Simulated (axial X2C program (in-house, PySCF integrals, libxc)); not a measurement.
# SnS: from the state search to constants

What are the state, bond length, wavenumber and bond energy of SnS, and what does spin–orbit coupling change?

Program: an in-house X2C program for linear molecules on PySCF integrals. Level of theory: all-electron X2C, Sn dyall-cv3z, S dyall-av3z. These are calculated values, not measurements.

## Step 1: The job

Contents of task.json:

```json
{"zs": [50, 16], "q": 0, "bas": ["dyall-cv3z", "dyall-av3z"], "levels": ["PBE0", "HF", "BHandHLYP"], "cc": true, "r0": 2.24, "thr": -1.0, "nmax": 90, "npts": 10, "nst": 2, "ntry": 6}
```

Keys: zs atomic numbers; q charge; bas basis sets; levels methods (HF also brings MP2); cc coupled cluster on or off; r0 starting distance in Å; thr threshold in hartree for freezing inner shells (an s shell follows its p shell); nmax most natural virtual spinors; npts points asked for on the curve; nst determinants followed; ntry starts of the search.

Command:

```bash
> python so2c.py task.json out
```

Spin-free means the one-electron spin-free X2C Hamiltonian; two-component (2c) means X2C with spin–orbit coupling and atomic mean-field two-electron Coulomb and Gaunt terms. Basis: Sn dyall-cv3z contracted to [11s12p9d4f1g], S dyall-av3z contracted to [9s8p3d2f]; Gaussian nuclei, density fitting. Masses: Sn 119.902 u, S 31.972 u.

Notation: σ, π±, δ± give the projection m of an orbital's angular momentum (0, ±1, ±2), α and β its spin, Λ and M_S the sums; ω is the projection of a spinor's total angular momentum and Ω the sum. Logs are in hartree.

After this run come: PBE0, spin-free; HF, spin-free; BHandHLYP, spin-free; Correlated methods, spin-free; PBE0, 2c; HF, 2c; BHandHLYP, 2c; MP2 and beyond, 2c.

Q: Predict the outcome of this session. Wanted: for each run, Hamiltonian; Re; ωe; De; μ.

**Answer**, as computed:

Lowest determinant that the search found at its distance, spin-free: M_S = 0, Λ = 0 (closed shell).

Lowest determinant that the search found at its distance, 2c: Ω = 0 (closed shell).

```json
{"Hamiltonian": "spin-free", "level": "PBE0", "Re (Å)": "2.207", "ωe (cm⁻¹)": "500", "De (eV)": "4.95", "μ (D)": "-3.42"}
{"Hamiltonian": "spin-free", "level": "HF", "Re (Å)": "2.191", "ωe (cm⁻¹)": "534", "De (eV)": "2.57", "μ (D)": "-4.06"}
{"Hamiltonian": "spin-free", "level": "MP2", "Re (Å)": "2.234", "ωe (cm⁻¹)": "485", "De (eV)": "5.02", "μ (D)": "n/a"}
{"Hamiltonian": "spin-free", "level": "CCSD", "Re (Å)": "2.222", "ωe (cm⁻¹)": "499", "De (eV)": "4.53", "μ (D)": "n/a"}
{"Hamiltonian": "spin-free", "level": "CCSD(T)", "Re (Å)": "2.239", "ωe (cm⁻¹)": "476", "De (eV)": "4.83", "μ (D)": "n/a"}
{"Hamiltonian": "spin-free", "level": "BHandHLYP", "Re (Å)": "2.200", "ωe (cm⁻¹)": "513", "De (eV)": "4.51", "μ (D)": "-3.69"}
{"Hamiltonian": "2c", "level": "PBE0", "Re (Å)": "2.208", "ωe (cm⁻¹)": "499", "De (eV)": "4.91", "μ (D)": "-3.42"}
{"Hamiltonian": "2c", "level": "HF", "Re (Å)": "2.192", "ωe (cm⁻¹)": "533", "De (eV)": "2.49", "μ (D)": "-4.05"}
{"Hamiltonian": "2c", "level": "MP2", "Re (Å)": "2.234", "ωe (cm⁻¹)": "484", "De (eV)": "4.96", "μ (D)": "n/a"}
{"Hamiltonian": "2c", "level": "CCSD", "Re (Å)": "2.223", "ωe (cm⁻¹)": "498", "De (eV)": "4.30", "μ (D)": "n/a"}
{"Hamiltonian": "2c", "level": "CCSD(T)", "Re (Å)": "2.239", "ωe (cm⁻¹)": "475", "De (eV)": "4.57", "μ (D)": "n/a"}
{"Hamiltonian": "2c", "level": "BHandHLYP", "Re (Å)": "2.201", "ωe (cm⁻¹)": "512", "De (eV)": "4.41", "μ (D)": "-3.68"}
```

Dipoles are positive if S is the positive end.

Measured (Huber and Herzberg, Constants of Diatomic Molecules, 1979): Re = 2.209026 Å, ωe = 487.26 cm⁻¹.

Differences from the measured constants (2c results):

```csv
level,Re (mÅ),ωe (%)
PBE0,-1,+2.4
HF,-17,+9.4
MP2,+25,-0.6
CCSD,+14,+2.1
CCSD(T),+30,-2.4
BHandHLYP,-8,+5.0
```

What this shows: Against the measured constants, the bond length is nearest at PBE0 (-1 mÅ) and farthest at CCSD(T) (+30 mÅ); the wavenumber is nearest at MP2 (-0.6 %) and farthest at HF (+9.4 %). Hartree–Fock falls on the short and stiff side, its usual fault. At CCSD(T), going from spin-free to two-component changes Re by +1 mÅ, ωe by -0.2 %; the spin-free picture holds up (part of it comes from the scalar share of the two-electron terms). De moves by -0.26 eV; both De rest on single-determinant atoms, which can miss part of an open shell's spin–orbit lowering.

De refers to Sn + S, each in the lowest determinant found, which need not be this curve's own limit. Each curve is one determinant whose occupation by symmetry is held fixed; it was picked as the lowest of a PBE0 search that is not exhaustive. Closed shells are restricted here (equal orbitals for both partners), which fails at long range if the bond breaks into open shells. Dissociation energies refer to the lowest single-determinant-based atoms at the same level and basis. Coupled cluster ran in a truncated set of natural virtual spinors; the MP2 energy of the rest was added. With the outer-core shells frozen, correlated bond lengths of heavy atoms tend to come out a few hundredths of an ångström too long. T1 at Re is 0.026 (Lee–Taylor), above the customary mark of 0.02.

**Sources of the measured values.**

From Huber and Herzberg, Constants of Diatomic Molecules, 1979, for the gas: bond length Re 2.20903 Å; harmonic wavenumber ωe 487.26 cm⁻¹.

Run times: 11 timed runs behind this (inputs of 2 atoms) took 1.9 to 26 s of wall time each (median 5.1 s), on one thread (processor not recorded).
